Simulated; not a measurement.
# MoNH (septet): wB97M-V, B2PLYP, RPA-PBE over vertical spin and charge gaps and displaced geometries, def2-SVP

Aim: run MoNH (septet) with these functionals over vertical spin and charge gaps and displaced geometries, and hold them against the top wave-function level at the same points.

Method: def2-SVP, all electrons in the functionals, frozen cores in the correlation of double hybrids and RPA; program: unnamed code, Gaussian basis.

The runs, in order: wB97M-V, B2PLYP, RPA-PBE, at charge 0, septet; charge 0, quintet; charge 0, nonet; charge 1, sextet; charge 1, octet; displaced geometry v1; displaced geometry v2.

21 further runs of the same task are left out: 3 for a known fault of the program, 7 that didn't finish, 11 set aside as unsound or not needed. Runs told in other sessions of the task aren't counted.

### Step 1. What is computed

The geometry is a PBE0/def2-TZVP stationary point (not a proven minimum). No spin-orbit coupling is included. Elements past krypton take def2 core potentials.

3 atoms, charge 0, spin multiplicity 7.

Atoms are counted from 1 here; the program's logs count them from 0.

Bond lengths: Mo1–N2 2.057 Å, N2–H3 1.028 Å. Angles: Mo1–N2–H3 115.2°.

Geometry (Å):

```
Mo    0.0000    0.0108    0.2823
N     0.0000   -0.1292   -1.7704
H     0.0000    0.7698   -2.2699
```

No dispersion term is added; wB97M-V holds VV10 nonlocal correlation.

The geometry shown and the zero of energy belong to the point charge 0, septet. The yardstick, UCCSD(T), and other wave-function levels (R restricted, U unrestricted, valence and pair active spaces) come from earlier runs.

### Step 2. wB97M-V, charge 0, septet

File in.yaml:

```yaml
crystal:
  periodic: [false, false, false]
  atoms:
    - {symbol: Mo, position_ang: [0.000000, 0.010781, 0.282315]}
    - {symbol: N, position_ang: [0.000000, -0.129244, -1.770393]}
    - {symbol: H, position_ang: [0.000000, 0.769802, -2.269895]}
basis:
  gaussian: {orbitals: def2-SVP}
magnetization: {spin_polarized: true, initial_magnetization: 6}
hamiltonian: {xc: {name: wB97M-V}}
output: {forces: true, orbitals: {seedname: orbitals}}
```

Run with:

```
dft run in.yaml --threads 1 --pin off --events-out ev --progress --plain --max-ram 2393MiB
```

The program printed, shortened:

```text
Functional definition: wB97M-V
  name "wB97M-V"
  cite "Mardirossian & Head-Gordon, J. Chem. Phys. 144, 214110 (2016) doi:10.1063/1.4952647"
  cite "Becke, J. Chem. Phys. 107, 8554 (1997) doi:10.1063/1.475007"
  cite "Vydrov & Van Voorhis, J. Chem. Phys. 133, 244103 (2010) doi:10.1063/1.3521275"
  # Of w^i u^j: cxij and so on, Table III.
[...]
  gx(w, u) = 1 - cx + cx01*u + cx10*w
  gss(w, u) = css00 + css04*u^4 + css10*w + css20*w^2 + css43*w^4*u^3
  gos(w, u) = cos00 + cos10*w + (cos20 + cos21*u)*w^2 + (cos60 + cos61*u)*w^6
[...]
      + integral(e_c_pw_mod_opposite_spin*gos(b97_w_opposite, b97_u_opposite)) + vv10(b, c)
522 factors; integrals over basis functions are off by at most 7.2e-4 eV
130 factors; integrals over basis functions are off by at most 7.0e-5 eV
[...]
mean field -3352.77103966 eV, -123.2120631176 hartree, gradient 1.4e-5 eV, S^2 12.008774; 4 other end points of the search recorded, 0 dependent functions left out
[...]
reference -3352.77108070 eV, -123.2120646257 hartree; 14, 8 occupied and 36, 42 virtual orbitals, 522 factors
Total energy: -3352.77108070 eV, -123.2120646257 hartree
Atom 0 at     0.000000     0.010781     0.282315 Å, force    -0.000000    -0.051794    -0.012390 eV/Å
Atom 1 at     0.000000    -0.129244    -1.770393 Å, force     0.000000    -0.074583     0.198932 eV/Å
Atom 2 at     0.000000     0.769802    -2.269895 Å, force    -0.000000     0.126377    -0.186541 eV/Å
Dipole moment:    -0.000000     0.215218     0.492385 e Å
```

It took 18 s on 1 thread of Arm Neoverse V1, shared host.

From the report: ⟨S²⟩ of the determinant 12.009 (pure septet: 12.00).

### Step 3. wB97M-V, charge 0, quintet

in.yaml, as its differences from that of step 2:

```diff
@@ -8,4 +8,4 @@
   gaussian: {orbitals: def2-SVP}
-magnetization: {spin_polarized: true, initial_magnetization: 6}
+magnetization: {spin_polarized: true, initial_magnetization: 4}
 hamiltonian: {xc: {name: wB97M-V}}
-output: {forces: true, orbitals: {seedname: orbitals}}
+output: {orbitals: {seedname: orbitals}}
```

Same command.

The program printed, shortened:

```text
Functional definition: wB97M-V
  name "wB97M-V"
  cite "Mardirossian & Head-Gordon, J. Chem. Phys. 144, 214110 (2016) doi:10.1063/1.4952647"
  cite "Becke, J. Chem. Phys. 107, 8554 (1997) doi:10.1063/1.475007"
  cite "Vydrov & Van Voorhis, J. Chem. Phys. 133, 244103 (2010) doi:10.1063/1.3521275"
  # Of w^i u^j: cxij and so on, Table III.
[...]
  gx(w, u) = 1 - cx + cx01*u + cx10*w
  gss(w, u) = css00 + css04*u^4 + css10*w + css20*w^2 + css43*w^4*u^3
  gos(w, u) = cos00 + cos10*w + (cos20 + cos21*u)*w^2 + (cos60 + cos61*u)*w^6
[...]
      + integral(e_c_pw_mod_opposite_spin*gos(b97_w_opposite, b97_u_opposite)) + vv10(b, c)
522 factors; integrals over basis functions are off by at most 7.2e-4 eV
130 factors; integrals over basis functions are off by at most 7.0e-5 eV
[...]
mean field -3353.71926237 eV, -123.2469096594 hartree, gradient 4.3e-5 eV, S^2 6.641927; 7 other end points of the search recorded, 0 dependent functions left out
reference -3353.71930294 eV, -123.2469111503 hartree; 13, 9 occupied and 37, 41 virtual orbitals, 522 factors
Total energy: -3353.71930294 eV, -123.2469111503 hartree
```

Wall time 70 s (1 thread of Arm Neoverse V1, shared host).

From the report: ⟨S²⟩ of the determinant 6.642 (pure quintet: 6.00). The determinant of wB97M-V (⟨S²⟩ 6.64) is far from a pure spin state, so its energy mixes those of several spin states; that is harmless only where they are near-degenerate.

From charge 0, septet: -91.5 kJ/mol.

### Step 4. wB97M-V, charge 0, nonet

in.yaml, as its differences from that of step 3:

```diff
@@ -8,3 +8,3 @@
   gaussian: {orbitals: def2-SVP}
-magnetization: {spin_polarized: true, initial_magnetization: 4}
+magnetization: {spin_polarized: true, initial_magnetization: 8}
 hamiltonian: {xc: {name: wB97M-V}}
```

The command is unchanged.

The program printed, shortened:

```text
Functional definition: wB97M-V
  name "wB97M-V"
  cite "Mardirossian & Head-Gordon, J. Chem. Phys. 144, 214110 (2016) doi:10.1063/1.4952647"
  cite "Becke, J. Chem. Phys. 107, 8554 (1997) doi:10.1063/1.475007"
  cite "Vydrov & Van Voorhis, J. Chem. Phys. 133, 244103 (2010) doi:10.1063/1.3521275"
  # Of w^i u^j: cxij and so on, Table III.
[...]
  gx(w, u) = 1 - cx + cx01*u + cx10*w
  gss(w, u) = css00 + css04*u^4 + css10*w + css20*w^2 + css43*w^4*u^3
  gos(w, u) = cos00 + cos10*w + (cos20 + cos21*u)*w^2 + (cos60 + cos61*u)*w^6
[...]
      + integral(e_c_pw_mod_opposite_spin*gos(b97_w_opposite, b97_u_opposite)) + vv10(b, c)
522 factors; integrals over basis functions are off by at most 7.2e-4 eV
130 factors; integrals over basis functions are off by at most 7.0e-5 eV
[...]
mean field -3349.22194522 eV, -123.0816363027 hartree, gradient 5.2e-5 eV, S^2 20.005478; 4 other end points of the search recorded, 0 dependent functions left out
reference -3349.22198783 eV, -123.0816378686 hartree; 15, 7 occupied and 35, 43 virtual orbitals, 522 factors
Total energy: -3349.22198783 eV, -123.0816378686 hartree
```

It took 14 s on 1 thread of Arm Neoverse V1, shared host.

From the report: ⟨S²⟩ of the determinant 20.005 (pure nonet: 20.00).

From charge 0, septet: +342.4 kJ/mol.

### Step 5. wB97M-V, charge 1, sextet

in.yaml, as its differences from that of step 4:

```diff
@@ -8,4 +8,5 @@
   gaussian: {orbitals: def2-SVP}
-magnetization: {spin_polarized: true, initial_magnetization: 8}
+total_charge: 1
+magnetization: {spin_polarized: true, initial_magnetization: 5}
 hamiltonian: {xc: {name: wB97M-V}}
-output: {orbitals: {seedname: orbitals}}
+output: {forces: true, orbitals: {seedname: orbitals}}
```

Launched as before.

The program printed, shortened:

```text
Functional definition: wB97M-V
  name "wB97M-V"
  cite "Mardirossian & Head-Gordon, J. Chem. Phys. 144, 214110 (2016) doi:10.1063/1.4952647"
  cite "Becke, J. Chem. Phys. 107, 8554 (1997) doi:10.1063/1.475007"
  cite "Vydrov & Van Voorhis, J. Chem. Phys. 133, 244103 (2010) doi:10.1063/1.3521275"
  # Of w^i u^j: cxij and so on, Table III.
[...]
  gx(w, u) = 1 - cx + cx01*u + cx10*w
  gss(w, u) = css00 + css04*u^4 + css10*w + css20*w^2 + css43*w^4*u^3
  gos(w, u) = cos00 + cos10*w + (cos20 + cos21*u)*w^2 + (cos60 + cos61*u)*w^6
[...]
      + integral(e_c_pw_mod_opposite_spin*gos(b97_w_opposite, b97_u_opposite)) + vv10(b, c)
522 factors; integrals over basis functions are off by at most 7.2e-4 eV
130 factors; integrals over basis functions are off by at most 7.0e-5 eV
[...]
mean field -3345.24226426 eV, -122.9353857248 hartree, gradient 7.9e-9 eV, S^2 8.786532; 5 other end points of the search recorded, 0 dependent functions left out
[...]
reference -3345.24231689 eV, -122.9353876589 hartree; 13, 8 occupied and 37, 42 virtual orbitals, 522 factors
Total energy: -3345.24231689 eV, -122.9353876589 hartree
Atom 0 at     0.000000     0.010781     0.282315 Å, force    -0.000000    -0.323523    -0.875243 eV/Å
Atom 1 at     0.000000    -0.129244    -1.770393 Å, force     0.000000     0.358536     1.458142 eV/Å
Atom 2 at     0.000000     0.769802    -2.269895 Å, force    -0.000000    -0.035013    -0.582899 eV/Å
Dipole moment:     0.000000     0.380955     0.634444 e Å
```

Wall time 49 s (1 thread of Arm Neoverse V1, shared host).

From the report: ⟨S²⟩ of the determinant 8.787 (pure sextet: 8.75).

From charge 0, septet: +726.4 kJ/mol.

### Step 6. wB97M-V, charge 1, octet

in.yaml, as its differences from that of step 5:

```diff
@@ -9,4 +9,4 @@
 total_charge: 1
-magnetization: {spin_polarized: true, initial_magnetization: 5}
+magnetization: {spin_polarized: true, initial_magnetization: 7}
 hamiltonian: {xc: {name: wB97M-V}}
-output: {forces: true, orbitals: {seedname: orbitals}}
+output: {orbitals: {seedname: orbitals}}
```

Launched as before.

The program printed, shortened:

```text
Functional definition: wB97M-V
  name "wB97M-V"
  cite "Mardirossian & Head-Gordon, J. Chem. Phys. 144, 214110 (2016) doi:10.1063/1.4952647"
  cite "Becke, J. Chem. Phys. 107, 8554 (1997) doi:10.1063/1.475007"
  cite "Vydrov & Van Voorhis, J. Chem. Phys. 133, 244103 (2010) doi:10.1063/1.3521275"
  # Of w^i u^j: cxij and so on, Table III.
[...]
  gx(w, u) = 1 - cx + cx01*u + cx10*w
  gss(w, u) = css00 + css04*u^4 + css10*w + css20*w^2 + css43*w^4*u^3
  gos(w, u) = cos00 + cos10*w + (cos20 + cos21*u)*w^2 + (cos60 + cos61*u)*w^6
[...]
      + integral(e_c_pw_mod_opposite_spin*gos(b97_w_opposite, b97_u_opposite)) + vv10(b, c)
522 factors; integrals over basis functions are off by at most 7.2e-4 eV
130 factors; integrals over basis functions are off by at most 7.0e-5 eV
[...]
mean field -3344.08800885 eV, -122.8929676209 hartree, gradient 4.9e-5 eV, S^2 15.755285; 0 other end points of the search recorded, 0 dependent functions left out
reference -3344.08805853 eV, -122.8929694465 hartree; 14, 7 occupied and 36, 43 virtual orbitals, 522 factors
Total energy: -3344.08805853 eV, -122.8929694465 hartree
```

It took 13 s on 1 thread of Arm Neoverse V1, shared host.

From the report: ⟨S²⟩ of the determinant 15.755 (pure octet: 15.75).

From charge 0, septet: +837.8 kJ/mol.

### Step 7. wB97M-V, displaced geometry v1

File in.yaml:

```yaml
crystal:
  periodic: [false, false, false]
  atoms:
    - {symbol: Mo, position_ang: [-0.000323, 0.012427, 0.284211]}
    - {symbol: N, position_ang: [-0.001156, -0.143741, -1.779650]}
    - {symbol: H, position_ang: [0.046808, 0.814615, -2.321765]}
basis:
  gaussian: {orbitals: def2-SVP}
magnetization: {spin_polarized: true, initial_magnetization: 6}
hamiltonian: {xc: {name: wB97M-V}}
output: {forces: true, orbitals: {seedname: orbitals}}
```

Launched as before.

The program printed, shortened:

```text
Functional definition: wB97M-V
  name "wB97M-V"
  cite "Mardirossian & Head-Gordon, J. Chem. Phys. 144, 214110 (2016) doi:10.1063/1.4952647"
  cite "Becke, J. Chem. Phys. 107, 8554 (1997) doi:10.1063/1.475007"
  cite "Vydrov & Van Voorhis, J. Chem. Phys. 133, 244103 (2010) doi:10.1063/1.3521275"
  # Of w^i u^j: cxij and so on, Table III.
[...]
  gx(w, u) = 1 - cx + cx01*u + cx10*w
  gss(w, u) = css00 + css04*u^4 + css10*w + css20*w^2 + css43*w^4*u^3
  gos(w, u) = cos00 + cos10*w + (cos20 + cos21*u)*w^2 + (cos60 + cos61*u)*w^6
[...]
      + integral(e_c_pw_mod_opposite_spin*gos(b97_w_opposite, b97_u_opposite)) + vv10(b, c)
522 factors; integrals over basis functions are off by at most 7.0e-4 eV
130 factors; integrals over basis functions are off by at most 9.4e-5 eV
[...]
mean field -3352.68736516 eV, -123.2089881364 hartree, gradient 1.7e-5 eV, S^2 12.009487; 4 other end points of the search recorded, 0 dependent functions left out
[...]
reference -3352.68740629 eV, -123.2089896480 hartree; 14, 8 occupied and 36, 42 virtual orbitals, 522 factors
Total energy: -3352.68740629 eV, -123.2089896480 hartree
Atom 0 at    -0.000323     0.012427     0.284211 Å, force    -0.000475    -0.024252    -0.213954 eV/Å
Atom 1 at    -0.001156    -0.143741    -1.779650 Å, force     0.098187     1.977728    -0.873705 eV/Å
Atom 2 at     0.046808     0.814615    -2.321765 Å, force    -0.097712    -1.953475     1.087659 eV/Å
Dipole moment:     0.008912     0.218943     0.506646 e Å
```

It took 18 s on 1 thread of Arm Neoverse V1, shared host.

From the report: ⟨S²⟩ of the determinant 12.009 (pure septet: 12.00).

From charge 0, septet: +8.1 kJ/mol.

### Step 8. wB97M-V, displaced geometry v2

File in.yaml:

```yaml
crystal:
  periodic: [false, false, false]
  atoms:
    - {symbol: Mo, position_ang: [0.021615, 0.009943, 0.280820]}
    - {symbol: N, position_ang: [-0.143259, -0.121708, -1.760294]}
    - {symbol: H, position_ang: [-0.066639, 0.744914, -2.267976]}
basis:
  gaussian: {orbitals: def2-SVP}
magnetization: {spin_polarized: true, initial_magnetization: 6}
hamiltonian: {xc: {name: wB97M-V}}
output: {orbitals: {seedname: orbitals}}
```

The command is unchanged.

The program printed, shortened:

```text
Functional definition: wB97M-V
  name "wB97M-V"
  cite "Mardirossian & Head-Gordon, J. Chem. Phys. 144, 214110 (2016) doi:10.1063/1.4952647"
  cite "Becke, J. Chem. Phys. 107, 8554 (1997) doi:10.1063/1.475007"
  cite "Vydrov & Van Voorhis, J. Chem. Phys. 133, 244103 (2010) doi:10.1063/1.3521275"
  # Of w^i u^j: cxij and so on, Table III.
[...]
  gx(w, u) = 1 - cx + cx01*u + cx10*w
  gss(w, u) = css00 + css04*u^4 + css10*w + css20*w^2 + css43*w^4*u^3
  gos(w, u) = cos00 + cos10*w + (cos20 + cos21*u)*w^2 + (cos60 + cos61*u)*w^6
[...]
      + integral(e_c_pw_mod_opposite_spin*gos(b97_w_opposite, b97_u_opposite)) + vv10(b, c)
522 factors; integrals over basis functions are off by at most 7.3e-4 eV
130 factors; integrals over basis functions are off by at most 9.4e-5 eV
[...]
mean field -3352.75880618 eV, -123.2116135455 hartree, gradient 1.4e-5 eV, S^2 12.008490; 4 other end points of the search recorded, 0 dependent functions left out
reference -3352.75884710 eV, -123.2116150494 hartree; 14, 8 occupied and 36, 42 virtual orbitals, 522 factors
Total energy: -3352.75884710 eV, -123.2116150494 hartree
```

Wall time 16 s (1 thread of Arm Neoverse V1, shared host).

From the report: ⟨S²⟩ of the determinant 12.008 (pure septet: 12.00).

From charge 0, septet: +1.2 kJ/mol.

### Step 9. B2PLYP, charge 0, septet

File in.yaml:

```yaml
crystal:
  periodic: [false, false, false]
  atoms:
    - {symbol: Mo, position_ang: [0.000000, 0.010781, 0.282315]}
    - {symbol: N, position_ang: [0.000000, -0.129244, -1.770393]}
    - {symbol: H, position_ang: [0.000000, 0.769802, -2.269895]}
basis:
  gaussian: {orbitals: def2-SVP}
magnetization: {spin_polarized: true, initial_magnetization: 6}
hamiltonian: {xc: {name: B2PLYP}}
correlation: {electrons: outside_noble_gas}
```

Same command.

The program printed, shortened:

```text
Functional definition: B2PLYP
  name "B2PLYP"
  cite "Grimme, J. Chem. Phys. 124, 034108 (2006) doi:10.1063/1.2148954"
  cite "Becke, Phys. Rev. A 38, 3098 (1988) doi:10.1103/PhysRevA.38.3098"
  cite "Lee, Yang & Parr, Phys. Rev. B 37, 785 (1988) doi:10.1103/PhysRevB.37.785"
[...]
522 factors; integrals over basis functions are off by at most 7.2e-4 eV
[...]
mean field -3347.34005869 eV, -123.0124782482 hartree, gradient 4.6e-6 eV, S^2 12.013727; 2 other end points of the search recorded, 0 dependent functions left out
5 core orbitals not correlated: weight in the atoms' cores, before any rotation towards them, 0.998 or more for the frozen orbitals, at most 0.001 for the correlated occupied ones
reference -3347.34018218 eV, -123.0124827864 hartree; 9, 3 occupied and 36, 42 virtual orbitals, 522 factors
second order -7.15343323 eV of doubles, -0.00000000 eV of singles
Total energy: -3349.27160915 eV, -123.0834614185 hartree
```

Wall time 4.4 s (1 thread of Arm Neoverse V1, shared host).

From the report: ⟨S²⟩ of the determinant 12.014 (pure septet: 12.00).

### Step 10. B2PLYP, charge 0, quintet

in.yaml, as its differences from that of step 9:

```diff
@@ -8,3 +8,3 @@
   gaussian: {orbitals: def2-SVP}
-magnetization: {spin_polarized: true, initial_magnetization: 6}
+magnetization: {spin_polarized: true, initial_magnetization: 4}
 hamiltonian: {xc: {name: B2PLYP}}
```

Launched as before.

The program printed, shortened:

```text
Functional definition: B2PLYP
  name "B2PLYP"
  cite "Grimme, J. Chem. Phys. 124, 034108 (2006) doi:10.1063/1.2148954"
  cite "Becke, Phys. Rev. A 38, 3098 (1988) doi:10.1103/PhysRevA.38.3098"
  cite "Lee, Yang & Parr, Phys. Rev. B 37, 785 (1988) doi:10.1103/PhysRevB.37.785"
[...]
522 factors; integrals over basis functions are off by at most 7.2e-4 eV
[...]
mean field -3348.12962368 eV, -123.0414942264 hartree, gradient 2.1e-6 eV, S^2 6.824362; 9 other end points of the search recorded, 0 dependent functions left out
5 core orbitals not correlated: weight in the atoms' cores, before any rotation towards them, 0.998 or more for the frozen orbitals, at most 0.001 for the correlated occupied ones
reference -3348.12974713 eV, -123.0414987631 hartree; 8, 4 occupied and 37, 41 virtual orbitals, 522 factors
second order -7.91972694 eV of doubles, -0.00000000 eV of singles
Total energy: -3350.26807340 eV, -123.1200808042 hartree
```

Run time: 21 s. Hardware: 1 thread of Arm Neoverse V1, shared host.

From the report: ⟨S²⟩ of the determinant 6.824 (pure quintet: 6.00). The determinant of B2PLYP (⟨S²⟩ 6.82) is far from a pure spin state, so its energy mixes those of several spin states; that is harmless only where they are near-degenerate.

From charge 0, septet: -96.1 kJ/mol.

### Step 11. B2PLYP, charge 0, nonet

in.yaml, as its differences from that of step 10:

```diff
@@ -8,3 +8,3 @@
   gaussian: {orbitals: def2-SVP}
-magnetization: {spin_polarized: true, initial_magnetization: 4}
+magnetization: {spin_polarized: true, initial_magnetization: 8}
 hamiltonian: {xc: {name: B2PLYP}}
```

Same command.

The program printed, shortened:

```text
Functional definition: B2PLYP
  name "B2PLYP"
  cite "Grimme, J. Chem. Phys. 124, 034108 (2006) doi:10.1063/1.2148954"
  cite "Becke, Phys. Rev. A 38, 3098 (1988) doi:10.1103/PhysRevA.38.3098"
  cite "Lee, Yang & Parr, Phys. Rev. B 37, 785 (1988) doi:10.1103/PhysRevB.37.785"
[...]
522 factors; integrals over basis functions are off by at most 7.2e-4 eV
[...]
mean field -3344.18297060 eV, -122.8964574009 hartree, gradient 4.9e-6 eV, S^2 20.007099; 2 other end points of the search recorded, 0 dependent functions left out
5 core orbitals not correlated: weight in the atoms' cores, before any rotation towards them, 0.997 or more for the frozen orbitals, at most 0.002 for the correlated occupied ones
reference -3344.18310223 eV, -122.8964622383 hartree; 10, 2 occupied and 35, 43 virtual orbitals, 522 factors
second order -5.46343387 eV of doubles, -0.00000000 eV of singles
Total energy: -3345.65822938 eV, -122.9506721610 hartree
```

Wall time 3 s (1 thread of Arm Neoverse V1, shared host).

From the report: ⟨S²⟩ of the determinant 20.007 (pure nonet: 20.00).

From charge 0, septet: +348.6 kJ/mol.

### Step 12. B2PLYP, charge 1, sextet

in.yaml, as its differences from that of step 11:

```diff
@@ -8,3 +8,4 @@
   gaussian: {orbitals: def2-SVP}
-magnetization: {spin_polarized: true, initial_magnetization: 8}
+total_charge: 1
+magnetization: {spin_polarized: true, initial_magnetization: 5}
 hamiltonian: {xc: {name: B2PLYP}}
```

Launched as before.

The program printed, shortened:

```text
Functional definition: B2PLYP
  name "B2PLYP"
  cite "Grimme, J. Chem. Phys. 124, 034108 (2006) doi:10.1063/1.2148954"
  cite "Becke, Phys. Rev. A 38, 3098 (1988) doi:10.1103/PhysRevA.38.3098"
  cite "Lee, Yang & Parr, Phys. Rev. B 37, 785 (1988) doi:10.1103/PhysRevB.37.785"
[...]
522 factors; integrals over basis functions are off by at most 7.2e-4 eV
[...]
mean field -3340.00169863 eV, -122.7427984902 hartree, gradient 7.1e-6 eV, S^2 8.827594; 8 other end points of the search recorded, 0 dependent functions left out
5 core orbitals not correlated: weight in the atoms' cores, before any rotation towards them, 0.998 or more for the frozen orbitals, at most 0.001 for the correlated occupied ones
reference -3340.00183172 eV, -122.7428033811 hartree; 8, 3 occupied and 37, 42 virtual orbitals, 522 factors
second order -6.90061671 eV of doubles, -0.00000000 eV of singles
Total energy: -3341.86499823 eV, -122.8112734875 hartree
```

Run time: 10 s. Hardware: 1 thread of Arm Neoverse V1, shared host.

From the report: ⟨S²⟩ of the determinant 8.828 (pure sextet: 8.75).

From charge 0, septet: +714.6 kJ/mol.

### Step 13. B2PLYP, charge 1, octet

in.yaml, as its differences from that of step 12:

```diff
@@ -9,3 +9,3 @@
 total_charge: 1
-magnetization: {spin_polarized: true, initial_magnetization: 5}
+magnetization: {spin_polarized: true, initial_magnetization: 7}
 hamiltonian: {xc: {name: B2PLYP}}
```

Launched as before.

The program printed, shortened:

```text
Functional definition: B2PLYP
  name "B2PLYP"
  cite "Grimme, J. Chem. Phys. 124, 034108 (2006) doi:10.1063/1.2148954"
  cite "Becke, Phys. Rev. A 38, 3098 (1988) doi:10.1103/PhysRevA.38.3098"
  cite "Lee, Yang & Parr, Phys. Rev. B 37, 785 (1988) doi:10.1103/PhysRevB.37.785"
[...]
522 factors; integrals over basis functions are off by at most 7.2e-4 eV
[...]
mean field -3339.25279225 eV, -122.7152766884 hartree, gradient 3.2e-6 eV, S^2 15.756962; 0 other end points of the search recorded, 0 dependent functions left out
5 core orbitals not correlated: weight in the atoms' cores, before any rotation towards them, 0.998 or more for the frozen orbitals, at most 0.001 for the correlated occupied ones
reference -3339.25292285 eV, -122.7152814878 hartree; 9, 2 occupied and 36, 43 virtual orbitals, 522 factors
second order -5.01967949 eV of doubles, -0.00000000 eV of singles
Total energy: -3340.60823631 eV, -122.7650883389 hartree
```

Wall time 2.6 s (1 thread of Arm Neoverse V1, shared host).

From the report: ⟨S²⟩ of the determinant 15.757 (pure octet: 15.75).

From charge 0, septet: +835.9 kJ/mol.

[end of part 1 of 2]
